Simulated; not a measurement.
# GeH2 (singlet): correlated methods under varied settings

What do other methods and options give for GeH2 (singlet) at this geometry, and how long do they take?

Program: an electronic-structure code, Gaussian basis. Level of theory: the settings change from run to run. These are calculated values, not measurements.

16 further runs of the same task are left out: 6 that didn't finish, 10 set aside as unsound or not needed.

## Step 1: The geometry

The geometry is a PBE0/def2-TZVP stationary point (not a proven minimum) of the parent state, kept for this charge and spin. No spin-orbit coupling is included. The filled d shell of Ge may be among the frozen orbitals whatever the setting's name suggests; the logs give the count.

3 atoms, charge 0, spin multiplicity 1.

Atoms are counted from 1 here; the program's logs count them from 0.

Bond lengths: Ge1–H2 1.552 Å, Ge1–H3 1.552 Å. Angles: H2–Ge1–H3 120.9°.

## Step 2: BCCD on UHF/aug-cc-pVDZ

Input file in.yaml:

```yaml
crystal:
  periodic: [false, false, false]
  atoms:
    - {symbol: Ge, position_ang: [0.000000, -0.020660, 0.000000]}
    - {symbol: H, position_ang: [0.000000, 0.744460, -1.349862]}
    - {symbol: H, position_ang: [0.000000, 0.744460, 1.349862]}
basis:
  gaussian: {orbitals: aug-cc-pVDZ}
magnetization: {spin_polarized: true, initial_magnetization: 0}
correlation: {method: bccd, electrons: outside_noble_gas}
scf: {omitted_lower_state_checks: [cluster_reference]}
output: {forces: true}
```

Launch:

```
> dft run in.yaml --threads 1 --pin off --events-out ev --progress --plain --max-ram 2393MiB
```

The program printed:

```text
Functional definition: HF
  name "HF"
  cite "Fock, Z. Phys. 61, 126 (1930) doi:10.1007/BF01340294"
  parent pbe
  exchange = exact_x
  correlation = 0
these checks for a lower state are left out or cut short: cluster_reference
576 factors; integrals over basis functions are off by at most 6.7e-4 eV
mean field evaluation 1: about -56502.0945 eV, gradient 4.8e0 eV
mean field evaluation 2: about -56502.0946 eV, gradient 4.8e0 eV
mean field evaluation 4: about -56502.4109 eV, gradient 3.4e-1 eV
mean field evaluation 8: about -56502.4131 eV, gradient 3.8e-4 eV
mean field evaluation 16: about -56502.6623 eV, gradient 1.5e-2 eV
mean field evaluation 32: about -56501.8740 eV, gradient 2.2e-2 eV
mean field -56502.66229510 eV, -2076.4345404648 hartree, gradient 8.4e-7 eV, S^2 0.620076; 8 other end points of the search recorded, 0 dependent functions left out
14 core orbitals not correlated: weight in the atoms' cores, before any rotation towards them, 1.000 or more for the frozen orbitals, at most 0.000 for the correlated occupied ones
reference -56502.66229510 eV, -2076.4345404648 hartree; 3, 3 occupied and 37, 37 virtual orbitals, 576 factors
second order -2.07617598 eV of doubles, -0.00000000 eV of singles
cycle   1  -2.53986384 eV  change   -4.6e-1 eV  update   5.9e-2
cycle   2  -2.73989902 eV  change   -2.0e-1 eV  update   3.1e-2
cycle   3  -2.76404358 eV  change   -2.4e-2 eV  update   2.0e-2
cycle   4  -2.78361605 eV  change   -2.0e-2 eV  update   1.6e-2
cycle   5  -2.81855549 eV  change   -3.5e-2 eV  update   1.4e-2
cycle   6  -2.86215354 eV  change   -4.4e-2 eV  update   1.2e-2
cycle   7  -2.85487509 eV  change    7.3e-3 eV  update   1.1e-2
cycle   8  -2.95306946 eV  change   -9.8e-2 eV  update   9.6e-3
cycle   9  -2.89324569 eV  change    6.0e-2 eV  update   1.5e-2
cycle  10  -2.97545120 eV  change   -8.2e-2 eV  update   7.9e-3
cycle  11  -2.87243623 eV  change    1.0e-1 eV  update   1.5e-2
cycle  12  -2.89411619 eV  change   -2.2e-2 eV  update   2.8e-3
cycle  13  -2.87826235 eV  change    1.6e-2 eV  update   4.4e-3
cycle  14  -2.85786743 eV  change    2.0e-2 eV  update   2.5e-3
cycle  15  -2.86006415 eV  change   -2.2e-3 eV  update   3.1e-4
cycle  16  -2.85879385 eV  change    1.3e-3 eV  update   2.8e-4
cycle  17  -2.85762654 eV  change    1.2e-3 eV  update   8.8e-5
cycle  18  -2.85808791 eV  change   -4.6e-4 eV  update   7.3e-5
cycle  19  -2.85817841 eV  change   -9.1e-5 eV  update   1.6e-5
cycle  20  -2.85820448 eV  change   -2.6e-5 eV  update   4.6e-6
cycle  21  -2.85820798 eV  change   -3.5e-6 eV  update   7.8e-7
cycle  22  -2.85820636 eV  change    1.6e-6 eV  update   3.4e-7
the calculation of the forces begins
Total energy: -56505.52050146 eV, -2076.5395776112 hartree
Atom 0 at     0.000000    -0.020660     0.000000 Å, force    -0.000000    -2.790349     0.000000 eV/Å
Atom 1 at     0.000000     0.744460    -1.349862 Å, force     0.000000     1.395175     0.019234 eV/Å
Atom 2 at     0.000000     0.744460     1.349862 Å, force     0.000000     1.395175    -0.019234 eV/Å
Dipole moment:     0.000000     0.153325    -0.000000 e Å
Checks for a lower state left out: cluster_reference
```

Wall time 5 s (1 thread of Arm Neoverse V1, shared host).

From the report: ⟨S²⟩ of the determinant 0.620 (pure singlet: 0.00); correlation -2.8582 eV; largest double amplitude 0.10. The determinant is far from a pure spin state, so its energy mixes those of several spin states (harmless only where they are near-degenerate, as at dissociation).

## Step 3: CISD/def2-mTZVP

Input file in.yaml:

```yaml
crystal:
  periodic: [false, false, false]
  atoms:
    - {symbol: Ge, position_ang: [0.000000, -0.020660, 0.000000]}
    - {symbol: H, position_ang: [0.000000, 0.744460, -1.349862]}
    - {symbol: H, position_ang: [0.000000, 0.744460, 1.349862]}
basis:
  gaussian: {orbitals: def2-mTZVP}
correlation: {active_space: {ras: {orbitals: [3, 0, 25], electrons: 6, max_holes: 2, max_particles: 2}, fixed_orbitals: true}}
accuracy: high
output: {forces: true}
```

Launched as before.

The program printed:

```text
Functional definition: HF
  name "HF"
  cite "Fock, Z. Phys. 61, 126 (1930) doi:10.1007/BF01340294"
  parent pbe
  exchange = exact_x
  correlation = 0
689 factors; integrals over basis functions are off by at most 4.4e-9 eV
mean field evaluation 1: about -56502.6754 eV, gradient 7.6e0 eV
mean field evaluation 2: about -56502.7707 eV, gradient 7.9e0 eV
mean field evaluation 4: about -56503.0789 eV, gradient 1.6e0 eV
mean field evaluation 8: about -56503.0855 eV, gradient 8.5e-4 eV
mean field evaluation 16: about -56503.0855 eV, gradient 2.0e-8 eV
mean field -56503.08547992 eV, -2076.4500922201 hartree, gradient 2.0e-8 eV, S^2 0.000000; 0 other end points of the search recorded, 0 dependent functions left out
reference -56503.08547992 eV, -2076.4500922201 hartree; 17, 17 occupied and 25, 25 virtual orbitals, 689 factors
state -56505.58358414 eV, -2076.5418958570 hartree
the calculation of the forces begins
Total energy: -56505.58358414 eV, -2076.5418958570 hartree
Atom 0 at     0.000000    -0.020660     0.000000 Å, force     0.000000    -2.848531     0.000000 eV/Å
Atom 1 at     0.000000     0.744460    -1.349862 Å, force     0.000000     1.424265     0.000360 eV/Å
Atom 2 at     0.000000     0.744460     1.349862 Å, force    -0.000000     1.424265    -0.000360 eV/Å
Dipole moment:     0.000000     0.188191    -0.000000 e Å
```

Run time: 1.5 s. Hardware: 1 thread of Arm Neoverse V1, shared host.

From the report: 2,272 determinants.

## Step 4: CISD/cc-pVTZ

Input file in.yaml:

```yaml
crystal:
  periodic: [false, false, false]
  atoms:
    - {symbol: Ge, position_ang: [0.000000, -0.020660, 0.000000]}
    - {symbol: H, position_ang: [0.000000, 0.744460, -1.349862]}
    - {symbol: H, position_ang: [0.000000, 0.744460, 1.349862]}
basis:
  gaussian: {orbitals: cc-pVTZ}
correlation: {active_space: {ras: {orbitals: [3, 0, 54], electrons: 6, max_holes: 2, max_particles: 2}, fixed_orbitals: true}}
output: {forces: true}
```

Same command.

The program printed:

```text
Functional definition: HF
  name "HF"
  cite "Fock, Z. Phys. 61, 126 (1930) doi:10.1007/BF01340294"
  parent pbe
  exchange = exact_x
  correlation = 0
433 factors; integrals over basis functions are off by at most 5.0e-4 eV
mean field evaluation 1: about -56503.9980 eV, gradient 7.6e0 eV
mean field evaluation 2: about -56504.0218 eV, gradient 7.7e0 eV
mean field evaluation 4: about -56504.3512 eV, gradient 1.0e0 eV
mean field evaluation 8: about -56504.3544 eV, gradient 1.7e-3 eV
mean field -56504.35437060 eV, -2076.4967230926 hartree, gradient 1.7e-6 eV, S^2 0.000000; 0 other end points of the search recorded, 0 dependent functions left out
reference -56504.35437060 eV, -2076.4967230926 hartree; 17, 17 occupied and 54, 54 virtual orbitals, 433 factors
state -56507.69186355 eV, -2076.6193736963 hartree
the calculation of the forces begins
Total energy: -56507.69186355 eV, -2076.6193736963 hartree
Atom 0 at     0.000000    -0.020660     0.000000 Å, force    -0.000000    -2.673680    -0.000000 eV/Å
Atom 1 at     0.000000     0.744460    -1.349862 Å, force     0.000000     1.336840     0.158620 eV/Å
Atom 2 at     0.000000     0.744460     1.349862 Å, force     0.000000     1.336840    -0.158620 eV/Å
Dipole moment:    -0.000000     0.185363    -0.000000 e Å
```

Run time: 3.1 s. Hardware: 1 thread of Arm Neoverse V1, shared host; peak memory 0.35 GiB.

From the report: 9,779 determinants.

## Step 5: HF/6-31G

Input file in.yaml:

```yaml
crystal:
  periodic: [false, false, false]
  atoms:
    - {symbol: Ge, position_ang: [0.000000, -0.020660, 0.000000]}
    - {symbol: H, position_ang: [0.000000, 0.744460, -1.349862]}
    - {symbol: H, position_ang: [0.000000, 0.744460, 1.349862]}
basis:
  gaussian: {orbitals: 6-31G}
magnetization: {spin_polarized: false}
hamiltonian: {xc: hf}
output: {orbitals: {seedname: orbitals}}
```

The command is unchanged.

The program printed:

```text
Functional definition: HF
  name "HF"
  cite "Fock, Z. Phys. 61, 126 (1930) doi:10.1007/BF01340294"
  parent pbe
  exchange = exact_x
  correlation = 0
314 factors; integrals over basis functions are off by at most 5.9e-4 eV
mean field evaluation 1: about -56493.5075 eV, gradient 6.1e0 eV
mean field evaluation 2: about -56493.5220 eV, gradient 6.2e0 eV
mean field evaluation 4: about -56493.7141 eV, gradient 1.0e0 eV
mean field evaluation 8: about -56493.7171 eV, gradient 7.5e-4 eV
mean field -56493.71713035 eV, -2076.1058117235 hartree, gradient 1.9e-5 eV, S^2 0.000000; 0 other end points of the search recorded, 0 dependent functions left out
reference -56493.71713035 eV, -2076.1058117235 hartree; 17, 17 occupied and 16, 16 virtual orbitals, 314 factors
Total energy: -56493.71713035 eV, -2076.1058117235 hartree
```

Run time: 0.24 s. Hardware: 1 thread of Arm Neoverse V1, shared host.

## Step 6: CISD/cc-pVTZ-DK

Input file in.yaml:

```yaml
crystal:
  periodic: [false, false, false]
  atoms:
    - {symbol: Ge, position_ang: [0.000000, -0.020660, 0.000000]}
    - {symbol: H, position_ang: [0.000000, 0.744460, -1.349862]}
    - {symbol: H, position_ang: [0.000000, 0.744460, 1.349862]}
basis:
  gaussian: {orbitals: cc-pVTZ-DK, point_charges: [{charge: -0.50, position_ang: [4.237, -0.019, -0.484]}]}
correlation: {active_space: {ras: {orbitals: [8, 0, 54], electrons: 16, max_holes: 2, max_particles: 2}, fixed_orbitals: true}}
output: {forces: true}
```

The command is unchanged.

The program printed:

```text
Functional definition: HF
  name "HF"
  cite "Fock, Z. Phys. 61, 126 (1930) doi:10.1007/BF01340294"
  parent pbe
  exchange = exact_x
  correlation = 0
433 factors; integrals over basis functions are off by at most 6.1e-4 eV
mean field evaluation 1: about -57094.6492 eV, gradient 7.7e0 eV
mean field evaluation 2: about -57094.6733 eV, gradient 7.8e0 eV
mean field evaluation 4: about -57095.0021 eV, gradient 1.1e0 eV
mean field evaluation 8: about -57095.0056 eV, gradient 1.9e-3 eV
mean field -57095.00557362 eV, -2098.2027544458 hartree, gradient 2.1e-6 eV, S^2 0.000000; 0 other end points of the search recorded, 0 dependent functions left out
reference -57095.00557362 eV, -2098.2027544458 hartree; 17, 17 occupied and 54, 54 virtual orbitals, 433 factors
state -57100.22939073 eV, -2098.3947261837 hartree
the calculation of the forces begins
Total energy: -57100.22939073 eV, -2098.3947261837 hartree
Relativity: scalar
Atom 0 at     0.000000    -0.020660     0.000000 Å, force    -0.017035    -2.447606    -0.043299 eV/Å
Atom 1 at     0.000000     0.744460    -1.349862 Å, force     0.043702     1.203102     0.452556 eV/Å
Atom 2 at     0.000000     0.744460     1.349862 Å, force     0.061019     1.225627    -0.424790 eV/Å
Dipole moment:     0.102489     0.155211    -0.015150 e Å
```

Run time: 14 s. Hardware: 1 thread of Arm Neoverse V1, shared host; peak memory 0.69 GiB.

From the report: 267,625 determinants.

(Continued in part 2 of 2.)
